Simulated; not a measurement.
# MnGa6: one candidate structure, part 2 of 2

Aim: relax MnGa6 from this start, structure listed in a database for this formula (Cmcm, No. 63), and see where it ends.

DFT PBE, scalar-relativistic, plane waves, PAW.

**3. Full relaxation**

input.yaml reads:

```yaml
crystal:
  lattice:
    - [3.80149, -3.279966, 0.0]
    - [3.80149, 3.279966, 0.0]
    - [0.0, 0.0, 8.911217]
  atoms:
    - { symbol: Mn, position: [0.55272, 0.44728, 0.25] }
    - { symbol: Mn, position: [0.44728, 0.55272, 0.75] }
    - { symbol: Ga, position: [0.673531, 0.673531, 0.5] }
    - { symbol: Ga, position: [0.673531, 0.673531, 0.0] }
    - { symbol: Ga, position: [0.326469, 0.326469, 0.5] }
    - { symbol: Ga, position: [0.326469, 0.326469, 0.0] }
    - { symbol: Ga, position: [0.868295, 0.131705, 0.400372] }
    - { symbol: Ga, position: [0.131705, 0.868295, 0.599628] }
    - { symbol: Ga, position: [0.868295, 0.131705, 0.099628] }
    - { symbol: Ga, position: [0.131705, 0.868295, 0.900372] }
    - { symbol: Ga, position: [0.400576, 0.958446, 0.25] }
    - { symbol: Ga, position: [0.958446, 0.400576, 0.75] }
    - { symbol: Ga, position: [0.599424, 0.041554, 0.75] }
    - { symbol: Ga, position: [0.041554, 0.599424, 0.25] }
basis:
  ecutwfc: 420
kpoints:
  mp_grid: { grid: [8, 8, 4] }
hamiltonian:
  xc: pbe
scf:
  occupations: { method: gaussian, width: 0.1 }
output:
  forces: true
  stress: true
  eigenvalues: true
relax:
  adjacent_minimum: "off"
  f_tol: 0.01
  max_steps: 80
  cell: { stress_tol: 0.05 }
```

Run with:

```console
dft run input.yaml --threads 4 --pin off --max-ram 10240MiB --backend cpu --events-out ev --progress --plain --runs-dir out
```

Log:

```text
Warning: RAYON_NUM_THREADS=4 ignored (pool sized by the plan → 4); use --threads N
Engine: dft, x86_64-unknown-linux-gnu
Pseudopotentials: kind: paw
Pseudopotential: Mn, paw, valence charge 15, recommended cutoff 420 eV (normal), Mn.paw
Pseudopotential: Ga, paw, valence charge 13, recommended cutoff 420 eV (normal), Ga.paw
Functional definition: PBE
  parameter kappa = 0.804
  parameter beta = 0.06672455060314922
  exchange = pbe_x(kappa = kappa, mu = beta*pi^2/3)
  correlation = pbe_c(beta = beta)
Crystal: 14 atoms, lattice volume = 222.224 Å³
Basis set: ecut = 420 eV, 4367 PW (Γ), exchange–correlation on 72×72×120 points (8 copies of the dense FFT grid, shifted against one another)
Bands: 112, of which v1, the nominal top of the filled ones, is band 93 counted from 1 (92 counted from 0)
Symmetry: 8 space group operations
Space group: Cmcm (ITA 63), of the structure as read, at distance tolerance 6.1e-5 Å
k-points: 63 of 256
Non-local potential: Mn, projectors of the file, l = 0: 3, l = 1: 2, l = 2: 3, l = 3: 1
Non-local potential: Ga, projectors of the file, l = 0: 2, l = 1: 2, l = 2: 3, l = 3: 1
PAW form: soft (Blöchl's): semilocal exchange-correlation on the pseudo side does not see the compensation charge
PAW one-centre angular grid: Mn, 590 points (default); XC on 64 Gauss nodes
PAW one-centre angular grid: Ga, 590 points (default); XC on 64 Gauss nodes
Initial density: superposition of atomic densities (neutral atoms: chi_scale 0, normalization atom), corrected by the library's trained network
Initial wavefunctions: pseudopotential atomic-orbital guess
Functional: x = pbe(κ = 0.804, μ = 0.2195149727645171), c = pbe(β = 0.06672455060314922)
SCF iter   1: F=—  HF=-53194.218873 eV  |F-HF|=—  |Δ(HF+E_count)|=         —  Δρ=5.99e-3  dr2=6.17e-2  ethr=1.77e-3  ⟨swp⟩=5.7  Hψ=23415  notcnv=0  defer=56
preconditioner: auto → Kerker (q_TF=auto, 2.649 Å⁻¹)  [metal: Δε(μ)=0.021 eV  Ē_g=14.607 eV  σ=0.100 eV  W_gap=0.12  n_scr=66 (ndim 8)  ℏωp=32.5 eV  f_vac=0.000  D(μ)=3.30/eV (n_scr^D=16)]
SCF iter   2: F=—  HF=-53194.215932 eV  |F-HF|=—  |Δ(HF+E_count)|=   2.94e-3  Δρ=3.07e-3  dr2=1.76e-2  ethr=3.32e-5  ⟨swp⟩=1.6  Hψ=8243  notcnv=0  defer=67
SCF iter   3: F=—  HF=-53194.214622 eV  |F-HF|=—  |Δ(HF+E_count)|=   1.31e-3  Δρ=4.58e-4  dr2=5.57e-4  ethr=9.46e-6  ⟨swp⟩=2.0  Hψ=7335  notcnv=0  defer=67
SCF iter   4: F=—  HF=-53194.214573 eV  |F-HF|=—  |Δ(HF+E_count)|=   4.84e-5  Δρ=2.70e-4  dr2=1.68e-4  ethr=2.99e-7  ⟨swp⟩=2.0  Hψ=12038  notcnv=0  defer=67
SCF iter   5: F=—  HF=-53194.214534 eV  |F-HF|=—  |Δ(HF+E_count)|=   3.93e-5  Δρ=9.82e-5  dr2=2.33e-5  ethr=9.03e-8  ⟨swp⟩=2.0  Hψ=11496  notcnv=0  defer=67
SCF iter   6: F=—  HF=-53194.214540 eV  |F-HF|=—  |Δ(HF+E_count)|=   5.32e-6  Δρ=2.70e-5  dr2=2.29e-6  ethr=1.25e-8  ⟨swp⟩=2.0  Hψ=11718  notcnv=0  defer=67
SCF iter   7: F=—  HF=-53194.214540 eV  |F-HF|=—  |Δ(HF+E_count)|=   9.94e-8  Δρ=1.20e-5  dr2=4.06e-7  ethr=1.23e-9  ⟨swp⟩=2.0  Hψ=9206  notcnv=0  defer=67
SCF iter   8: F=-53194.214540 eV  HF=-53194.214540 eV  |F-HF|=6.76e-8  |Δ(HF+E_count)|=   1.70e-8  Δρ=5.30e-6  dr2=6.33e-8  ethr=5.38e-11  ⟨swp⟩=8.5  Hψ=31783  notcnv=0
SCF 1 converged in 8 iterations: F = -53194.214540 eV  dr2 = 6.33e-8
relax step   1: F+E_penalty+E_count = -53194.21453953 eV  Δ(F+E_penalty+E_count) = +0.000e0 eV  max|allowed force component| = 1.458e-1 eV/Å  Δτ_max = 0.0000 Å  P = +0.931 GPa  Ω = 222.224 Å³  (8 SCF iters, dr2 threshold 1.00e-7 eV, accepted)
[... 14 lines left out ...]
relax step   2: F+E_penalty+E_count = -53194.24777610 eV  Δ(F+E_penalty+E_count) = -3.324e-2 eV  max|allowed force component| = 3.473e-2 eV/Å  Δτ_max = 0.0602 Å  P = -0.221 GPa  Ω = 225.869 Å³  energy of the carried Pulay correction = -1.433e-3 eV  (7 SCF iters, dr2 threshold 1.40e-6 eV, accepted)
[... 11 lines left out ...]
relax step   3: F+E_penalty+E_count = -53194.25205097 eV  Δ(F+E_penalty+E_count) = -4.275e-3 eV  max|allowed force component| = 1.465e-2 eV/Å  Δτ_max = 0.0118 Å  P = -0.074 GPa  Ω = 225.498 Å³  energy of the carried Pulay correction = -1.288e-3 eV  (6 SCF iters, dr2 threshold 9.21e-7 eV, accepted)
[... 10 lines left out ...]
relax step   4: F+E_penalty+E_count = -53194.25234044 eV  Δ(F+E_penalty+E_count) = -2.895e-4 eV  max|allowed force component| = 1.003e-2 eV/Å  Δτ_max = 0.0034 Å  P = -0.009 GPa  Ω = 225.336 Å³  energy of the carried Pulay correction = -1.225e-3 eV  (6 SCF iters, dr2 threshold 1.69e-8 eV, accepted)
[... 11 lines left out ...]
relax step   5: F+E_penalty+E_count = -53194.25237791 eV  Δ(F+E_penalty+E_count) = -3.747e-5 eV  max|allowed force component| = 3.156e-3 eV/Å  Δτ_max = 0.0016 Å  P = -0.003 GPa  Ω = 225.313 Å³  energy of the carried Pulay correction = -1.216e-3 eV  (6 SCF iters, dr2 threshold 6.29e-9 eV, accepted)
[... 10 lines left out ...]
relax step   6: F+E_penalty+E_count = -53194.25356208 eV  Δ(F+E_penalty+E_count) = -1.184e-3 eV  max|allowed force component| = 3.165e-3 eV/Å  Δτ_max = 0.0000 Å  P = -0.004 GPa  Ω = 225.313 Å³  stress off target by 1.06e-2 GPa  SCF on the basis re-selected at this cell (its energy is not comparable with the rows above)  (6 SCF iters)
basis re-selected at this cell: Δ(F+E_penalty+E_count) = -1.184e-3 eV, ΔP = -0.002 GPa vs the last step (what re-selecting the basis moved, of the pressure what is left beyond the Pulay correction that the steps carried, after the strain that the cell walked since its last selection, with what the two solves' SCF thresholds leave and, on support functions, any second-order correction that the steps lacked; it is no measure of the basis error at this ecutwfc). The dense FFT grid was sized anew with the basis: this SCF ran on 36×36×64 points, the steps before it on 36×36×60, so part of this shift can come from that change (see relax.cell in the input reference). This SCF's stress stands 1.06e-2 GPa from its target on what of the cell is left free (relax.cell.stress_tol is 5.00e-2 GPa) and its largest allowed force component is 3.16e-3 eV/Å (relax.f_tol is 1.00e-2 eV/Å): within both
SCF converged after 6 iterations
Free energy (F): -53194.253562 eV
Harris-Foulkes:  -53194.253562 eV  (|F-HF|=1.16e-10)
Internal energy: -53194.236279 eV  (E = F + TS)
E sigma→0 (E₀):  -53194.244920 eV
Entropy (-TS):   -0.017283 eV (-1.235 meV/atom)
Fermi energy:    12.121911 eV
--- Per-component energies (eV) ---
  E_band       = -643.348384
  E_kinetic    = 2008.313844
  E_local      = -24709.261817  (includes V_loc(G=0)·N_el)
  E_nonlocal   = 5561.598557
  E_hartree    = 11497.771850
  E_xc         = -1064.002241
  E_vxc        = -996.238355  (∫ρ·V_xc dr)
  E_paw        = -26448.072753  (= ΣΔE_a)
  E_vpaw       = -5503.302816  (= ΣTr[D̂ρ^β])
  E_aug_tail   = -0.001401  (compensation charges beyond the density's cutoff)
  E_ewald      = -20040.582318
  E_smearing   = -0.017283  (= −TS)
  E_closure    = 0.000000  (closes the sum)
  Σ components = -53194.253562   (vs F -53194.253562, Δ=0.00e0)
--- Forces (eV/Å), atoms counted from 1 ---
  atom   1  Mn     0.00000000    -0.00316489     0.00000000
  atom   2  Mn     0.00000000     0.00316489     0.00000000
  atom   3  Ga    -0.00085098     0.00000000     0.00000000
  atom   4  Ga    -0.00085098     0.00000000    -0.00000000
  atom   5  Ga     0.00085098     0.00000000     0.00000000
  atom   6  Ga     0.00085098     0.00000000    -0.00000000
  atom   7  Ga     0.00000000     0.00158680    -0.00095575
  atom   8  Ga     0.00000000    -0.00158680     0.00095575
  atom   9  Ga     0.00000000     0.00158680     0.00095575
  atom  10  Ga     0.00000000    -0.00158680    -0.00095575
  atom  11  Ga     0.00027579     0.00011951     0.00000000
  atom  12  Ga     0.00027579    -0.00011951     0.00000000
  atom  13  Ga    -0.00027579    -0.00011951     0.00000000
  atom  14  Ga    -0.00027579     0.00011951     0.00000000
  max |Σ_I F_I| component: 1.04e-17 eV/Å
--- Stress (GPa, compression-positive) ---
        0.007284       0.000000       0.000000
        0.000000      -0.010573       0.000000
        0.000000       0.000000      -0.009815
  P = ⅓ Tr σ = -0.0044 GPa (-0.044 kbar)
--- Band table (eV; the first three rows and the last of 63) ---
  k-point 0: bands = ["-66.7594", "-66.7594", "-35.5746", "-35.5746", "-35.5601", "-35.5600", "-35.5157", "-35.5154", "-3.3388", "-3.2420", "-3.2254", "-3.2115", "-3.1610", "-3.1413", "-3.1269", "-3.1185", "-3.1131", "-3.1059", "-3.0701", "-3.0615", "-3.0612", "-3.0538", "-3.0479", "-3.0357", "-3.0357", "-3.0201", "-2.9971", "-2.9955", "-2.9939", "-2.9762", "-2.9634", "-2.9589", "-2.9464", "-2.9325", "-2.9231", "-2.9151", "-2.8902", "-2.8804", "-2.8716", "-2.8658", "-2.8639", "-2.8547", "-2.8495", "-2.8427", "-2.8332", "-2.8308", "-2.8263", "-2.8246", "-2.8111", "-2.8042", "-2.8041", "-2.8035", "-2.7902", "-2.7821", "-2.7641", "-2.7531", "-2.7487", "-2.7440", "-2.7376", "-2.7356", "-2.7289", "-2.7219", "-2.7076", "-2.7030", "-2.6563", "-2.6513", "-2.6196", "-2.6177", "0.3548", "2.1174", "2.3872", "6.1777", "6.3138", "6.4673", "6.7963", "7.3672", "7.4064", "7.5372", "7.5874", "7.6004", "8.5270", "9.1461", "9.1609", "9.2268", "9.4761", "10.0007", "10.6403", "10.7356", "10.8119", "11.0584", "11.0967", "11.2737", "11.7588", "12.0605", "12.4958", "12.5307", "12.8763", "13.1009", "13.5405", "14.0591", "14.1067", "14.4888", "14.6286", "14.7468", "14.9309", "14.9872", "15.3165", "15.3799", "15.9309", "16.2268", "16.2396", "16.7014"]
[... 3 lines left out ...]
--- Relaxed structure (5 steps of the walk, 5 accepted, 1 SCFs on fresh bases) ---
  F+E_penalty+E_count = -53194.25356208 eV   max|allowed force component| = 3.165e-3 eV/Å   (the final SCF, on the basis selected at the relaxed cell)
  cell:  # Å, volume = 225.3131 Å³
    - [3.8009481575442585, -3.2835810315897045, 0.0]
    - [3.8009481575442585, 3.2835810315897045, 0.0]
    - [0.0, 0.0, 9.026446950790339]
  atoms:
    - { symbol: Mn, position: [0.5589391216027954, 0.44106087839720465, 0.24999999999999997] }
    - { symbol: Mn, position: [0.44106087839720465, 0.5589391216027954, 0.7499999999999999] }
    - { symbol: Ga, position: [0.6725504368676446, 0.6725504368676446, 0.49999999999999994] }
    - { symbol: Ga, position: [0.6725504368676446, 0.6725504368676446, 1.3904814540217012e-20] }
    - { symbol: Ga, position: [0.3274495631323555, 0.3274495631323555, 0.49999999999999994] }
    - { symbol: Ga, position: [0.3274495631323555, 0.3274495631323555, 1.3904814540217012e-20] }
    - { symbol: Ga, position: [0.87397591509415, 0.12602408490585, 0.3975924492774247] }
    - { symbol: Ga, position: [0.12602408490585, 0.87397591509415, 0.6024075507225751] }
    - { symbol: Ga, position: [0.87397591509415, 0.12602408490585, 0.10240755072257518] }
    - { symbol: Ga, position: [0.12602408490585, 0.87397591509415, 0.8975924492774245] }
    - { symbol: Ga, position: [0.4123688088659927, 0.9521100027373486, 0.24999999999999997] }
    - { symbol: Ga, position: [0.9521100027373486, 0.4123688088659927, 0.7499999999999999] }
    - { symbol: Ga, position: [0.5876311911340071, 0.047889997262651196, 0.7499999999999999] }
    - { symbol: Ga, position: [0.047889997262651196, 0.5876311911340071, 0.24999999999999997] }
```

It took 3.7 min on 4 threads of Intel Xeon Platinum 8259CL at 2.50GHz (Skylake/Cascade Lake), shared host; peak memory 1.7 GiB.

Step by step:

| step | E - E(step 1) (eV/cell) | largest force component (eV/Å) | pressure (GPa) | volume (Å³) |
| --- | --- | --- | --- | --- |
| 1 | 0.0000 | 0.1458 | 0.93 | 222.22 |
| 2 | -0.0332 | 0.0347 | -0.22 | 225.87 |
| 3 | -0.0375 | 0.0146 | -0.07 | 225.50 |
| 4 | -0.0378 | 0.0100 | -0.01 | 225.34 |
| 5 | -0.0378 | 0.0032 | 0.00 | 225.31 |
| 6 | -0.0390 | 0.0032 | 0.00 | 225.31 |

Step 1 is the start. Step 6 repeats the geometry before it on a plane-wave basis chosen anew for that cell, so its energy need not be comparable with the rows above.

Lengths and angles in the start's conventional setting:

|  | before | after | change |
| --- | --- | --- | --- |
| a (Å) | 7.603 | 7.602 | 0.0 % |
| b (Å) | 6.560 | 6.567 | +0.1 % |
| c (Å) | 8.911 | 9.026 | +1.3 % |
| volume (Å³/atom) | 15.87 | 16.09 | +1.4 % |
| shortest distance (Å) | 2.466 | 2.461 | -0.2 % |
| space group (0.01 Å) | Cmcm | Cmcm | same |

The run keeps the 8 symmetry operations of the start, so it could not have lowered the symmetry.

**4. Changing settings: n_extra_bands 4**

input.yaml reads:

```yaml
crystal:
  lattice:
    - [3.8009481575, -3.2835810316, 0.0]
    - [3.8009481575, 3.2835810316, 0.0]
    - [0.0, 0.0, 9.0264469508]
  atoms:
    - { symbol: Mn, position: [0.5589391216, 0.4410608784, 0.25] }
    - { symbol: Mn, position: [0.4410608784, 0.5589391216, 0.75] }
    - { symbol: Ga, position: [0.6725504369, 0.6725504369, 0.5] }
    - { symbol: Ga, position: [0.6725504369, 0.6725504369, 0.0] }
    - { symbol: Ga, position: [0.3274495631, 0.3274495631, 0.5] }
    - { symbol: Ga, position: [0.3274495631, 0.3274495631, 0.0] }
    - { symbol: Ga, position: [0.8739759151, 0.1260240849, 0.3975924493] }
    - { symbol: Ga, position: [0.1260240849, 0.8739759151, 0.6024075507] }
    - { symbol: Ga, position: [0.8739759151, 0.1260240849, 0.1024075507] }
    - { symbol: Ga, position: [0.1260240849, 0.8739759151, 0.8975924493] }
    - { symbol: Ga, position: [0.4123688089, 0.9521100027, 0.25] }
    - { symbol: Ga, position: [0.9521100027, 0.4123688089, 0.75] }
    - { symbol: Ga, position: [0.5876311911, 0.0478899973, 0.75] }
    - { symbol: Ga, position: [0.0478899973, 0.5876311911, 0.25] }
basis:
  ecutwfc: 420
kpoints:
  mp_grid: { grid: [8, 8, 4] }
hamiltonian:
  xc: pbe
scf:
  occupations: { method: gaussian, width: 0.1 }
  n_extra_bands: 4
output:
  forces: true
  eigenvalues: true
  stress: true
```

Run with:

```console
dft run input.yaml --threads 4 --pin off --max-ram 10240MiB --backend cpu --events-out ev --progress --plain --runs-dir out
```

Log (excerpt; [...] marks lines left out):

```text
Warning: RAYON_NUM_THREADS=4 ignored (pool sized by the plan → 4); use --threads N
scf.n_extra_bands = 4 over 93 filled bands (N_el = 186.0): the run solves 97 bands
[...]
[... 4 set-up lines as earlier in the session ...]
[...]
Crystal: 14 atoms, lattice volume = 225.313 Å³
Basis set: ecut = 420 eV, 4445 PW (Γ), exchange–correlation on 72×72×128 points (8 copies of the dense FFT grid, shifted against one another)
Bands: 97, of which v1, the nominal top of the filled ones, is band 93 counted from 1 (92 counted from 0)
[... 2 set-up lines as earlier in the session ...]
k-points: 63 of 256
[...]
SCF converged after 9 iterations
Free energy (F): -53194.253562 eV
[...]
E sigma→0 (E₀):  -53194.244920 eV
Entropy (-TS):   -0.017283 eV (-1.235 meV/atom)
Fermi energy:    12.121901 eV
[...]
--- Forces (eV/Å), atoms counted from 1 ---
  atom   1  Mn     0.00000000    -0.00316674     0.00000000
  atom   2  Mn     0.00000000     0.00316674     0.00000000
  atom   3  Ga    -0.00086141    -0.00000000     0.00000000
  atom   4  Ga    -0.00086141    -0.00000000     0.00000000
  atom   5  Ga     0.00086141    -0.00000000     0.00000000
  atom   6  Ga     0.00086141    -0.00000000     0.00000000
  atom   7  Ga     0.00000000     0.00160509    -0.00096064
  atom   8  Ga     0.00000000    -0.00160509     0.00096064
[...]
--- Stress (GPa, compression-positive) ---
        0.007328       0.000000       0.000000
        0.000000      -0.010597       0.000000
        0.000000       0.000000      -0.009823
  P = ⅓ Tr σ = -0.0044 GPa (-0.044 kbar)
--- Band table (eV; the first three rows and the last of 63) ---
[...]
```

Wall time 33 s (4 threads of Intel Xeon Platinum 8259CL at 2.50GHz (Skylake/Cascade Lake), shared host); peak memory 1.5 GiB.

| run | ending | energy change | pressure (GPa) | gap (eV) | force (eV/Å) | cycles | time |
| --- | --- | --- | --- | --- | --- | --- | --- |
| step 3 | converged | 0 | 0.0 | 0.00 | 0.00 | - | 3.7 min |
| variant | converged | 0.0 meV/atom | 0.0 | 0.00 | 0.00 | 9 | 33 s |

With the changed band count the energy agrees within 0.5 meV/atom.

**5. Results**

What follows sums up all 2 parts. Changes of volume or cell count from the first structure of part 1.

Formation energies count from the elements, computed with the same settings in runs not shown here.

| quantity | value |
| --- | --- |
| cell (conventional) | a = 7.602 Å, b = 6.567 Å, c = 9.026 Å, α = 90.00°, β = 90.00°, γ = 90.00° |
| space group | Cmcm (No. 63) |
| volume | 16.09 Å³/atom |
| gap on the mesh | none (metal) |
| formation energy from the elements | -0.020 eV/atom |

What this shows: The space group stayed Cmcm, and from the first guess the volume went from 15.87 to 16.09 Å³/atom. With -0.02 eV/atom it lies under the elements, which doesn't yet make it stable against other compounds of them. A spin-polarised run here lost its starting moments, which speaks against magnetism, though one start doesn't rule it out.
